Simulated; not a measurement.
# LaAlSi: lattice vibrations and screening

This session takes LaAlSi and sets out to relax the cell, relax to small forces and stress, get the zone-centre modes and read the electric field gradients at the nuclei.

Method: DFT PBE, scalar-relativistic, plane waves, PAW.

## 1. The starting structure

It takes space group I4_1md (No. 109, tetragonal). Conventional cell: a = 4.334 Å, b = 4.334 Å, c = 14.648 Å, α = 90.00°, β = 90.00°, γ = 90.00°. Around La (site symmetry 2mm) lie 6 Si at 3.26 to 3.30 Å and 6 Al at 3.27 to 3.30 Å. Around Al (site symmetry 2mm) lie 3 Si at 2.44 to 2.49 Å. Si (site symmetry 2mm) is surrounded by 3 Al at 2.44 to 2.49 Å and 6 La at 3.26 to 3.30 Å.

Coordinates:

```
CELL_PARAMETERS angstrom
-2.16688 2.16688 7.32415
2.16688 -2.16688 7.32415
2.16688 2.16688 -7.32415
ATOMIC_POSITIONS crystal
La 0.37503 0.87503 0.50000
La 0.62503 0.62503 0.00000
Al 0.20826 0.20826 0.00000
Al 0.95826 0.45826 0.50000
Si 0.79171 0.29171 0.50000
Si 0.04171 0.04171 0.00000
```

The structure comes from the Materials Project (structure only).

## 2. Quick check of gap, pressure and forces

Input file input.yaml:

```yaml
crystal:
  lattice:
    - [-2.16687809, 2.16687809, 7.32415064]
    - [2.16687809, -2.16687809, 7.32415064]
    - [2.16687809, 2.16687809, -7.32415064]
  atoms:
    - { symbol: La, position: [0.37502555, 0.87502555, 0.5] }
    - { symbol: La, position: [0.62502555, 0.62502555, 0.0] }
    - { symbol: Al, position: [0.20826459, 0.20826459, 0.0] }
    - { symbol: Al, position: [0.95826459, 0.45826459, 0.5] }
    - { symbol: Si, position: [0.79170886, 0.29170886, 0.5] }
    - { symbol: Si, position: [0.04170886, 0.04170886, 0.0] }
basis:
  ecutwfc: 420
kpoints:
  mp_grid: { grid: [6, 6, 6] }
hamiltonian:
  xc: pbe
scf:
  occupations: { method: gaussian, width: 0.1 }
output:
  forces: true
  stress: true
  eigenvalues: true
```

Launch:

```bash
$ dft run input.yaml --threads 4 --pin off --max-ram 10240MiB --backend cpu --events-out ev --progress --plain --runs-dir out
```

The program printed, cut to the lines that bear on the results:

```text
Warning: RAYON_NUM_THREADS=4 ignored (pool sized by the plan → 4); use --threads N
[...]
Pseudopotentials: kind: paw
Pseudopotential: La, paw, valence charge 11, recommended cutoff 420 eV (normal), La.paw
Pseudopotential: Al, paw, valence charge 3, recommended cutoff 420 eV (normal), Al.paw
Pseudopotential: Si, paw, valence charge 4, recommended cutoff 420 eV (normal), Si.paw
Functional definition: PBE
[...]
Crystal: 6 atoms, lattice volume = 137.558 Å³
Basis set: ecut = 420 eV, 2713 PW (Γ), FFT grids on a1+a3, a2+a3, a3, exchange–correlation on 60×60×108 points (8 copies of the dense FFT grid, shifted against one another)
Bands: 24, of which v1, the nominal top of the filled ones, is band 18 counted from 1 (17 counted from 0)
[...]
SCF converged after 6 iterations
Free energy (F): -14850.886887 eV
[...]
E sigma→0 (E₀):  -14850.883432 eV
Entropy (-TS):   -0.006909 eV (-1.151 meV/atom)
Fermi energy:    9.714457 eV
[...]
--- Forces (eV/Å), atoms counted from 1 ---
  atom   1  La     0.00000000     0.00000000     0.01727685
  atom   2  La     0.00000000     0.00000000     0.01727685
  atom   3  Al     0.00000000    -0.00000000     0.05758402
  atom   4  Al     0.00000000    -0.00000000     0.05758402
  atom   5  Si    -0.00000000    -0.00000000    -0.07486518
  atom   6  Si    -0.00000000     0.00000000    -0.07486518
[...]
--- Stress (GPa, compression-positive) ---
       -0.230082       0.000000       0.000000
        0.000000      -0.230082       0.000000
        0.000000       0.000000       0.444979
  P = ⅓ Tr σ = -0.0051 GPa (-0.051 kbar)
--- Band table (eV; the first three rows and the last of 30) ---
[... band rows left out ...]
[...]
```

Run time: 1.9 s. Hardware: 4 threads of Intel Xeon 6975P-C (Granite Rapids), shared host; peak memory 0.48 GiB.

From the probe: pressure 0.0 GPa, largest force 0.07 eV/Å, gap on this mesh none (metal). By this gap the next run takes a mesh of 12×12×12.

## 3. Full relaxation

Edit input.yaml of step 2 so:

```diff
@@ -15,3 +15,3 @@
 kpoints:
-  mp_grid: { grid: [6, 6, 6] }
+  mp_grid: { grid: [12, 12, 12] }
 hamiltonian:
@@ -24 +24,10 @@
   eigenvalues: true
+  write_density: true
+  write_potential: true
+  elf: true
+  volumetric_format: npy
+relax:
+  adjacent_minimum: "off"
+  f_tol: 0.005
+  max_steps: 80
+  cell: { stress_tol: 0.05 }
```

Launch:

```bash
$ dft run input.yaml --threads 4 --pin off --max-ram 10240MiB --backend cpu --events-out ev --progress --plain --runs-dir out
```

The program printed:

```text
Warning: RAYON_NUM_THREADS=4 ignored (pool sized by the plan → 4); use --threads N
basis.fft_grid_basis auto: the FFT boxes are laid along the combinations [[1, -1, 0], [0, 1, 0], [1, 0, 1]] of the cell's own vectors, 6.129, 7.939 and 4.334 Å long. The dense box has 45×54×30 points. Along the cell's own vectors, as sized, it would have 54×54×54, 2.16 times as many. Of the 8 symmetry operations that the crystal satisfies within crystal.symmetry.tolerance (time reversal apart; of a slab, those that keep its plane) the dense box along the cell's own vectors carries 8, and the one as laid loses 7 of those. basis.fft_grid_basis: typed keeps the cell's own vectors: state it where this run's energies or levels are differenced outside the engine with another run's, or held beside a run that keeps those vectors. Those combinations have planes normal to reciprocal vector 3, as the cell's own vectors have. Each planar average written beside output.write_density, output.write_potential has a row for each plane of the box: 30. The volumetric files lie along those combinations, not along the cell's own vectors: a cube or XSF file states them, and fields.json those of NumPy files.
Engine: dft, x86_64-unknown-linux-gnu
Pseudopotentials: kind: paw
Pseudopotential: La, paw, valence charge 11, recommended cutoff 420 eV (normal), La.paw
Pseudopotential: Al, paw, valence charge 3, recommended cutoff 420 eV (normal), Al.paw
Pseudopotential: Si, paw, valence charge 4, recommended cutoff 420 eV (normal), Si.paw
Functional definition: PBE
  parameter kappa = 0.804
  parameter beta = 0.06672455060314922
  exchange = pbe_x(kappa = kappa, mu = beta*pi^2/3)
  correlation = pbe_c(beta = beta)
Crystal: 6 atoms, lattice volume = 137.558 Å³
Basis set: ecut = 420 eV, 2713 PW (Γ), FFT grids on a1−a2, a2, a1+a3, exchange–correlation on 90×108×60 points (8 copies of the dense FFT grid, shifted against one another)
Bands: 24, of which v1, the nominal top of the filled ones, is band 18 counted from 1 (17 counted from 0)
Symmetry: 8 space group operations
Space group: I41md (ITA 109), of the structure as read, at distance tolerance 5.2e-5 Å
k-points: 163 of 1728 (time reversal used)
Non-local potential: La, projectors of the file, l = 0: 3, l = 1: 2, l = 2: 2, l = 3: 3
Non-local potential: Al, projectors of the file, l = 0: 2, l = 1: 2, l = 2: 1
Non-local potential: Si, projectors of the file, l = 0: 2, l = 1: 2, l = 2: 2
PAW form: soft (Blöchl's): semilocal exchange-correlation on the pseudo side does not see the compensation charge
PAW one-centre angular grid: La, 590 points (default); XC on 64 Gauss nodes
PAW one-centre angular grid: Al, 110 points (default); XC on 64 Gauss nodes
PAW one-centre angular grid: Si, 110 points (default); XC on 64 Gauss nodes
Initial density: superposition of atomic densities (neutral atoms: chi_scale 0, normalization atom), corrected by the library's trained network
Initial wavefunctions: pseudopotential atomic-orbital guess
Functional: x = pbe(κ = 0.804, μ = 0.2195149727645171), c = pbe(β = 0.06672455060314922)
SCF iter   1: F=—  HF=-14850.903568 eV  |F-HF|=—  |Δ(HF+E_count)|=         —  Δρ=2.17e-3  dr2=8.59e-3  ethr=1.77e-3  ⟨swp⟩=6.4  Hψ=20946  notcnv=0
preconditioner: auto → Kerker (q_TF=auto, 2.182 Å⁻¹)  [metal: Δε(μ)=0.011 eV  Ē_g=9.783 eV  σ=0.100 eV  W_gap=0.06  n_scr=24 (ndim 8)  ℏωp=17.9 eV  f_vac=0.000  D(μ)=0.87/eV (n_scr^D=2)]
SCF iter   2: F=—  HF=-14850.900733 eV  |F-HF|=—  |Δ(HF+E_count)|=   2.84e-3  Δρ=1.29e-3  dr2=2.89e-3  ethr=2.39e-5  ⟨swp⟩=2.1  Hψ=8004  notcnv=0  defer=9
SCF iter   3: F=—  HF=-14850.900363 eV  |F-HF|=—  |Δ(HF+E_count)|=   3.69e-4  Δρ=2.69e-4  dr2=1.85e-4  ethr=8.04e-6  ⟨swp⟩=2.7  Hψ=6591  notcnv=0  defer=9
SCF iter   4: F=—  HF=-14850.900335 eV  |F-HF|=—  |Δ(HF+E_count)|=   2.86e-5  Δρ=1.17e-4  dr2=2.91e-5  ethr=5.13e-7  ⟨swp⟩=2.4  Hψ=5327  notcnv=0  defer=9
SCF iter   5: F=—  HF=-14850.900307 eV  |F-HF|=—  |Δ(HF+E_count)|=   2.83e-5  Δρ=1.80e-5  dr2=5.29e-7  ethr=8.09e-8  ⟨swp⟩=2.1  Hψ=5117  notcnv=0  defer=14
SCF iter   6: F=-14850.900307 eV  HF=-14850.900307 eV  |F-HF|=8.17e-10  |Δ(HF+E_count)|=   4.08e-8  Δρ=3.36e-6  dr2=1.78e-8  ethr=2.78e-10  ⟨swp⟩=16.3  Hψ=31833  notcnv=0
SCF 1 converged in 6 iterations: F = -14850.900307 eV  dr2 = 1.78e-8
relax step   1: F+E_penalty+E_count = -14850.90030656 eV  Δ(F+E_penalty+E_count) = +0.000e0 eV  max|allowed force component| = 6.337e-2 eV/Å  Δτ_max = 0.0000 Å  P = -0.003 GPa  Ω = 137.558 Å³  (6 SCF iters, dr2 threshold 1.00e-7 eV, accepted)
Crystal: 6 atoms, lattice volume = 137.342 Å³
Basis set: ecut = 420 eV, 2697 PW (Γ), FFT grids on a1−a2, a2, a1+a3, exchange–correlation on 90×108×60 points (8 copies of the dense FFT grid, shifted against one another)
Initial density: handed on by an earlier stage of this run
Initial wavefunctions: those handed on with the density
iter 1 solved again at ethr=4.97e-7 eV; its pass at ethr=3.10e-3 eV (dr2=1.79e-4 eV) is discarded
SCF iter   1: F=—  HF=-14850.901447 eV  |F-HF|=—  |Δ(HF+E_count)|=         —  Δρ=3.51e-4  dr2=2.64e-4  ethr=4.97e-7  ⟨swp⟩=3.4  Hψ=30411  notcnv=0
preconditioner: auto → Kerker (q_TF=auto, 2.183 Å⁻¹)  [metal: Δε(μ)=0.006 eV  Ē_g=9.777 eV  σ=0.100 eV  W_gap=0.03  n_scr=24 (ndim 8)  ℏωp=17.9 eV  f_vac=0.000  D(μ)=0.87/eV (n_scr^D=2)]
SCF iter   2: F=—  HF=-14850.901349 eV  |F-HF|=—  |Δ(HF+E_count)|=   9.85e-5  Δρ=2.13e-4  dr2=9.82e-5  ethr=4.97e-7  ⟨swp⟩=2.0  Hψ=5339  notcnv=0
SCF iter   3: F=—  HF=-14850.901320 eV  |F-HF|=—  |Δ(HF+E_count)|=   2.86e-5  Δρ=2.76e-5  dr2=1.58e-6  ethr=2.73e-7  ⟨swp⟩=2.0  Hψ=5325  notcnv=0
SCF iter   4: F=-14850.901320 eV  HF=-14850.901320 eV  |F-HF|=1.02e-8  |Δ(HF+E_count)|=   2.43e-7  Δρ=7.19e-6  dr2=8.73e-8  ethr=1.65e-9  ⟨swp⟩=13.0  Hψ=34319  notcnv=0
SCF 2 converged in 4 iterations: F = -14850.901320 eV  dr2 = 8.73e-8
  Residual-converged pass: ⟨swp⟩=1.0  Hψ=4564  notcnv=0  max |occ|·‖R‖ = 7.0e-9 eV (tolerance 1.0e-8 eV)  dr2=8.73e-8  dr2_onsite=3.43e-9  max |Δocc| = 5.5e-10
relax step   2: F+E_penalty+E_count = -14850.90131988 eV  Δ(F+E_penalty+E_count) = -1.013e-3 eV  max|allowed force component| = 4.352e-2 eV/Å  Δτ_max = 0.0027 Å  P = +0.037 GPa  Ω = 137.342 Å³  energy of the carried Pulay correction = +3.113e-5 eV  (4 SCF iters, dr2 threshold 5.93e-7 eV, accepted)
Crystal: 6 atoms, lattice volume = 137.421 Å³
iter 1 solved again at ethr=1.12e-7 eV; its pass at ethr=3.10e-3 eV (dr2=4.03e-5 eV) is discarded
SCF iter   1: F=—  HF=-14850.901648 eV  |F-HF|=—  |Δ(HF+E_count)|=         —  Δρ=1.57e-4  dr2=4.69e-5  ethr=1.12e-7  ⟨swp⟩=3.9  Hψ=31408  notcnv=0
preconditioner: auto → Kerker (q_TF=auto, 2.182 Å⁻¹)  [metal: Δε(μ)=0.004 eV  Ē_g=9.777 eV  σ=0.100 eV  W_gap=0.02  n_scr=24 (ndim 8)  ℏωp=17.9 eV  f_vac=0.000  D(μ)=0.87/eV (n_scr^D=2)]
SCF iter   2: F=—  HF=-14850.901594 eV  |F-HF|=—  |Δ(HF+E_count)|=   5.43e-5  Δρ=9.09e-5  dr2=1.83e-5  ethr=1.12e-7  ⟨swp⟩=1.0  Hψ=3918  notcnv=0
SCF iter   3: F=—  HF=-14850.901588 eV  |F-HF|=—  |Δ(HF+E_count)|=   5.78e-6  Δρ=1.07e-5  dr2=1.68e-7  ethr=5.08e-8  ⟨swp⟩=2.0  Hψ=5530  notcnv=0
SCF iter   4: F=-14850.901588 eV  HF=-14850.901588 eV  |F-HF|=4.47e-10  |Δ(HF+E_count)|=   3.25e-8  Δρ=2.38e-6  dr2=8.21e-9  ethr=3.29e-10  ⟨swp⟩=10.9  Hψ=31090  notcnv=0
SCF 3 converged in 4 iterations: F = -14850.901588 eV  dr2 = 8.21e-9
relax step   3: F+E_penalty+E_count = -14850.90158802 eV  Δ(F+E_penalty+E_count) = -2.681e-4 eV  max|allowed force component| = 1.227e-2 eV/Å  Δτ_max = 0.0031 Å  P = +0.000 GPa  Ω = 137.421 Å³  energy of the carried Pulay correction = +1.976e-5 eV  (4 SCF iters, dr2 threshold 1.18e-7 eV, accepted)
iter 1 solved again at ethr=1.07e-8 eV; its pass at ethr=3.10e-3 eV (dr2=3.86e-6 eV) is discarded
SCF iter   1: F=—  HF=-14850.901651 eV  |F-HF|=—  |Δ(HF+E_count)|=         —  Δρ=3.86e-5  dr2=4.94e-6  ethr=1.07e-8  ⟨swp⟩=2.9  Hψ=28213  notcnv=0
preconditioner: auto → Kerker (q_TF=auto, 2.182 Å⁻¹)  [metal: Δε(μ)=0.002 eV  Ē_g=9.777 eV  σ=0.100 eV  W_gap=0.01  n_scr=24 (ndim 8)  ℏωp=17.9 eV  f_vac=0.000  D(μ)=0.87/eV (n_scr^D=2)]
SCF iter   2: F=—  HF=-14850.901606 eV  |F-HF|=—  |Δ(HF+E_count)|=   4.46e-5  Δρ=2.32e-5  dr2=1.75e-6  ethr=1.07e-8  ⟨swp⟩=2.4  Hψ=5490  notcnv=0
SCF iter   3: F=—  HF=-14850.901605 eV  |F-HF|=—  |Δ(HF+E_count)|=   5.64e-7  Δρ=3.00e-6  dr2=1.48e-8  ethr=4.86e-9  ⟨swp⟩=2.0  Hψ=5525  notcnv=0
SCF iter   4: F=-14850.901605 eV  HF=-14850.901605 eV  |F-HF|=1.00e-10  |Δ(HF+E_count)|=   2.02e-9  Δρ=5.57e-7  dr2=5.56e-10  ethr=2.62e-11  ⟨swp⟩=7.3  Hψ=22145  notcnv=0
SCF 4 converged in 4 iterations: F = -14850.901605 eV  dr2 = 5.56e-10
relax step   4: F+E_penalty+E_count = -14850.90160536 eV  Δ(F+E_penalty+E_count) = -1.734e-5 eV  max|allowed force component| = 1.125e-3 eV/Å  Δτ_max = 0.0007 Å  P = +0.001 GPa  Ω = 137.421 Å³  energy of the carried Pulay correction = +1.977e-5 eV  (4 SCF iters, dr2 threshold 9.41e-9 eV, accepted)
Initial wavefunctions: pseudopotential atomic-orbital guess (no wavefunctions were taken with the density)
iter 1 solved again at ethr=2.91e-7 eV; its pass at ethr=3.10e-3 eV (dr2=1.05e-4 eV) is discarded
SCF iter   1: F=—  HF=-14850.901610 eV  |F-HF|=—  |Δ(HF+E_count)|=         —  Δρ=2.81e-6  dr2=2.32e-9  ethr=2.91e-7  ⟨swp⟩=4.2  Hψ=34071  notcnv=0
eigensolver tolerance schedule: the retry pair's looser diagonalisation over-reported the residual by 45071.29 of it (diagonalisation noise at an unbounded share of the residual, at the tolerance the schedule requests for it); recorded, not acted on — ethr = c·dr2/N_el stays at c = 1.0e-1
SCF iter   2: F=—  HF=-14850.901587 eV  |F-HF|=—  |Δ(HF+E_count)|=   2.32e-5  Δρ=1.50e-6  dr2=6.47e-10  ethr=6.45e-12  ⟨swp⟩=3.8  Hψ=10140  notcnv=0
SCF iter   3: F=—  HF=-14850.901587 eV  |F-HF|=—  |Δ(HF+E_count)|=   3.56e-9  Δρ=7.25e-7  dr2=1.93e-10  ethr=1.80e-12  ⟨swp⟩=2.4  Hψ=5861  notcnv=0
SCF iter   4: F=-14850.901587 eV  HF=-14850.901587 eV  |F-HF|=1.82e-12  |Δ(HF+E_count)|=  9.79e-10  Δρ=6.72e-8  dr2=6.66e-12  ethr=1.00e-12  ⟨swp⟩=8.7  Hψ=20615  notcnv=0
SCF 5 converged in 4 iterations: F = -14850.901587 eV  dr2 = 6.66e-12
relax step   5: F+E_penalty+E_count = -14850.90158731 eV  Δ(F+E_penalty+E_count) = +1.805e-5 eV  max|allowed force component| = 1.119e-3 eV/Å  Δτ_max = 0.0000 Å  P = +0.001 GPa  Ω = 137.421 Å³  stress off target by 5.55e-3 GPa  SCF on the basis re-selected at this cell (its energy is not comparable with the rows above)  (4 SCF iters)
basis re-selected at this cell: Δ(F+E_penalty+E_count) = +1.805e-5 eV, ΔP = -0.000 GPa vs the last step (what re-selecting the basis moved, of the pressure what is left beyond the Pulay correction that the steps carried, after the strain that the cell walked since its last selection, with what the two solves' SCF thresholds leave and, on support functions, any second-order correction that the steps lacked; it is no measure of the basis error at this ecutwfc). This SCF's stress stands 5.55e-3 GPa from its target on what of the cell is left free (relax.cell.stress_tol is 5.00e-2 GPa) and its largest allowed force component is 1.12e-3 eV/Å (relax.f_tol is 5.00e-3 eV/Å): within both
SCF converged after 4 iterations
Free energy (F): -14850.901587 eV
Harris-Foulkes:  -14850.901587 eV  (|F-HF|=1.82e-12)
Internal energy: -14850.897218 eV  (E = F + TS)
E sigma→0 (E₀):  -14850.899403 eV
Entropy (-TS):   -0.004369 eV (-0.728 meV/atom)
Fermi energy:    9.748780 eV
--- Per-component energies (eV) ---
  E_band       = -49.398994
  E_kinetic    = 510.601206
  E_local      = -723.346898  (includes V_loc(G=0)·N_el)
  E_nonlocal   = 261.511074
  E_hartree    = 244.102551
  E_xc         = -469.422705
  E_vxc        = -447.811013  (∫ρ·V_xc dr)
  E_paw        = -12792.433743  (= ΣΔE_a)
  E_vpaw       = -138.558465  (= ΣTr[D̂ρ^β])
  E_aug_tail   = 0.000007  (compensation charges beyond the density's cutoff)
  E_ewald      = -1881.908710
  E_smearing   = -0.004369  (= −TS)
  E_closure    = 0.000000  (closes the sum)
  Σ components = -14850.901587   (vs F -14850.901587, Δ=0.00e0)
--- Forces (eV/Å), atoms counted from 1 ---
  atom   1  La     0.00000000    -0.00000000     0.00028595
  atom   2  La     0.00000000     0.00000000     0.00028595
  atom   3  Al    -0.00000000     0.00000000     0.00083277
  atom   4  Al     0.00000000    -0.00000000     0.00083277
  atom   5  Si     0.00000000    -0.00000000    -0.00111969
  atom   6  Si     0.00000000     0.00000000    -0.00111969
  max |Σ_I F_I| component: 1.95e-6 eV/Å
--- Stress (GPa, compression-positive) ---
       -0.000993       0.000000       0.000000
        0.000000      -0.000993      -0.000000
        0.000000      -0.000000       0.005552
  P = ⅓ Tr σ = 0.0012 GPa (0.012 kbar)
--- Band table (eV; the first three rows and the last of 163) ---
  k-point 0: bands = ["-22.7494", "-22.7186", "-6.7641", "-6.4251", "-6.4251", "-6.4064", "-6.4064", "-6.3057", "0.0208", "1.9342", "3.6401", "7.5317", "7.5317", "7.7739", "8.2218", "8.4066", "8.4066", "9.2710", "10.0037", "10.3646", "10.8462", "11.2814", "11.2814", "11.3258"]
  k-point 1: bands = ["-22.7470", "-22.7174", "-6.7487", "-6.4490", "-6.4435", "-6.4338", "-6.4232", "-6.3028", "0.1507", "1.9529", "3.7193", "7.0709", "7.0758", "7.7975", "8.1068", "8.4268", "8.7910", "9.4096", "10.2360", "10.3190", "10.6784", "10.9390", "11.3158", "11.3561"]
  k-point 2: bands = ["-22.7404", "-22.7141", "-6.7073", "-6.5137", "-6.4935", "-6.4907", "-6.4664", "-6.3019", "0.4897", "1.9871", "3.8862", "6.3762", "6.5298", "7.3047", "7.9715", "8.4351", "9.5331", "9.5996", "10.0186", "10.0880", "10.3607", "10.9334", "11.3770", "11.5556"]
  k-point 162: bands = ["-22.7341", "-22.7341", "-6.5457", "-6.5457", "-6.4606", "-6.4606", "-6.3701", "-6.3701", "0.7445", "0.7445", "5.5243", "5.5243", "7.5422", "7.5422", "8.3399", "8.3399", "8.3502", "8.3502", "10.8226", "10.8226", "11.1266", "11.1266", "11.6536", "11.6536"]
--- Relaxed structure (4 steps of the walk, 4 accepted, 1 SCFs on fresh bases) ---
  F+E_penalty+E_count = -14850.90158731 eV   max|allowed force component| = 1.119e-3 eV/Å   (the final SCF, on the basis selected at the relaxed cell)
  cell:  # Å, volume = 137.4209 Å³
    - [-2.1623150342121082, 2.1623150342121082, 7.347756857546483]
    - [2.1623150342121082, -2.1623150342121082, 7.347756857546483]
    - [2.1623150342121082, 2.1623150342121082, -7.347756857546483]
  atoms:
    - { symbol: La, position: [0.37499391703478746, 0.8749939170347875, 0.5] }
    - { symbol: La, position: [0.6249939170347876, 0.6249939170347876, 9.336853919064626e-19] }
    - { symbol: Al, position: [0.20837290482602408, 0.20837290482602408, 3.8934752266940564e-19] }
    - { symbol: Al, position: [0.9583729048260241, 0.4583729048260242, 0.5] }
    - { symbol: Si, position: [0.7916321781391886, 0.29163217813918874, 0.5] }
    - { symbol: Si, position: [0.04163217813918857, 0.04163217813918857, 1.322109927996247e-20] }
```

Run time: 44 s. Hardware: 4 threads of Intel Xeon 6975P-C (Granite Rapids), shared host; peak memory 0.87 GiB.

The steps of the relaxation:

```csv
step,energy from step 1 (eV/cell),largest force component (eV/Å),pressure (GPa),volume (Å³)
1,0.0000,0.0634,0.00,137.56
2,-0.0010,0.0435,0.04,137.34
3,-0.0013,0.0123,0.00,137.42
4,-0.0013,0.0011,0.00,137.42
5,-0.0013,0.0011,0.00,137.42
```

Step 1 is the start. Step 5 repeats the geometry before it on a plane-wave basis chosen anew for that cell, so its energy need not be comparable with the rows above.

Lengths and angles in the start's conventional setting:

|  | before | after | change |
| --- | --- | --- | --- |
| a (Å) | 4.334 | 4.325 | -0.2 % |
| b (Å) | 4.334 | 4.325 | -0.2 % |
| c (Å) | 14.648 | 14.696 | +0.3 % |
| volume (Å³/atom) | 22.93 | 22.90 | -0.1 % |
| shortest distance (Å) | 2.440 | 2.450 | +0.4 % |
| space group (0.01 Å) | I4_1md | I4_1md | same |

Forces and stress were held to the start's 8 operations: a distortion of lower symmetry was not tested.

Axes a, b and c in the maps are those of this run's conventional cell (a, b, c = 4.325, 4.325, 14.696 Å).

Density in a lattice plane of the grid's cell (edges 4.32 and 14.70 Å, at 0.000 of the third edge), which holds La and Al and Si.

Ten even steps from '0' (0.07 e/Å³) to '9' (1.60 e/Å³):
```
00100010
00011100
00022200
00110110
00111110
31000001
99200029
99200029
31000001
00000000
00013100
00299920
00299920
00013100
00000000
00000000
11000001
21000001
01100011
12210122
```
Columns run along the first of these edges and rows up along the second, over one cell in 8 and 20 even steps from the bottom left corner. Atoms in the plane (fractional): La at (0.50, 0.37), La at (0.00, 0.62), Al at (0.00, 0.21), Al at (0.50, 0.96), Si at (0.50, 0.79), Si at (0.00, 0.04).

ELF in the same plane.

Ten even steps from '0' (0.08) to '9' (0.85):
```
66601066
12478742
13899983
26944496
02774772
74146414
29601069
29601068
74002004
11000001
63047403
20692960
00692960
42147412
03632363
10876780
88742468
99620269
44863684
48960698
```
Columns run along the first of these edges and rows up along the second, over one cell in 8 and 20 even steps from the bottom left corner. Atoms in the plane (fractional): La at (0.50, 0.37), La at (0.00, 0.62), Al at (0.00, 0.21), Al at (0.50, 0.96), Si at (0.50, 0.79), Si at (0.00, 0.04).

Both are smooth fields of the valence electrons: close to the nuclei they are not physical.

The highest ELF values outside the cores: 0.86 on the Si–Al line, 1.2 Å from Si; 0.80 beside Si, off the lines to its neighbours, 1.0 Å from Si; 0.77 beside Al, off the lines to its neighbours, 1.2 Å from Al.

[end of part 1 of 3]
